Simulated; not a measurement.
**Si2Ru under changes of volume**

One of the cells (15.292 Å³/atom); the others are scaled copies at fixed shape and fractional positions:

```
Ru Si
1.0
     0.00000    2.84129    2.84129
     2.84129    0.00000    2.84129
     2.84129    2.84129    0.00000
Ru Si
1 2
Cartesian
  0.0000 0.0000 0.0000
  4.2619 4.2619 4.2619
  1.4206 1.4206 1.4206
```

The cell comes from a database or a generator and needn't be the stable form of this composition.

```yaml
Program: an electronic-structure code
Functional: PBE
Potentials_or_basis: all-electron LAPW, scalar-relativistic
Cutoff: 266 eV (chosen from the basis error)
Basis_error_allowed: 0.001 eV/atom
k_mesh: 8 × 8 × 8
Occupations: fermi-dirac, width 0.05 eV
Spin: no spin polarisation
```

| volume (Å³/atom) | energy over the lowest point (meV/atom) | pressure (GPa) |
| --- | --- | --- |
| 14.374 | 28.87 | 11.5 |
| 14.680 | 11.36 | 7.0 |
| 14.986 | ? | ? |
| 15.292 | 0.00 | -0.6 |
| 15.598 | 4.32 | -3.6 |
| 15.903 | 13.78 | -6.2 |
| 16.209 | 27.96 | -8.6 |

Question: What does the run at 14.986 Å³/atom give?

Answer: Energy over the lowest point 2.02 meV/atom; pressure 3.0 GPa.

Worked out: A Birch-Murnaghan fit of order 3 (a polynomial in V^(-2/3)) to the other rows has its minimum at 15.23 Å³/atom with B0 = V·E''(V) = 167 GPa and B' = 6.3. It gives 2.09 meV/atom at 14.986 Å³/atom, against the run's 2.02, and -dE/dV = 2.9 GPa, against 3.0.

Energies are extrapolated to zero smearing.

Time and hardware: 7 timed runs behind this (PBE single point; inputs of 3 atoms) took 3.2 to 4.3 s of wall time each (median 3.4 s), on 2 threads of Intel Xeon 6975P-C (Granite Rapids). Launch command: `dft run input.yaml --threads 2 --pin off --max-ram 6144MiB --backend cpu --events-out ev --progress --plain --runs-dir out`. The hosts were shared, so the times are rough. The program was a development build.
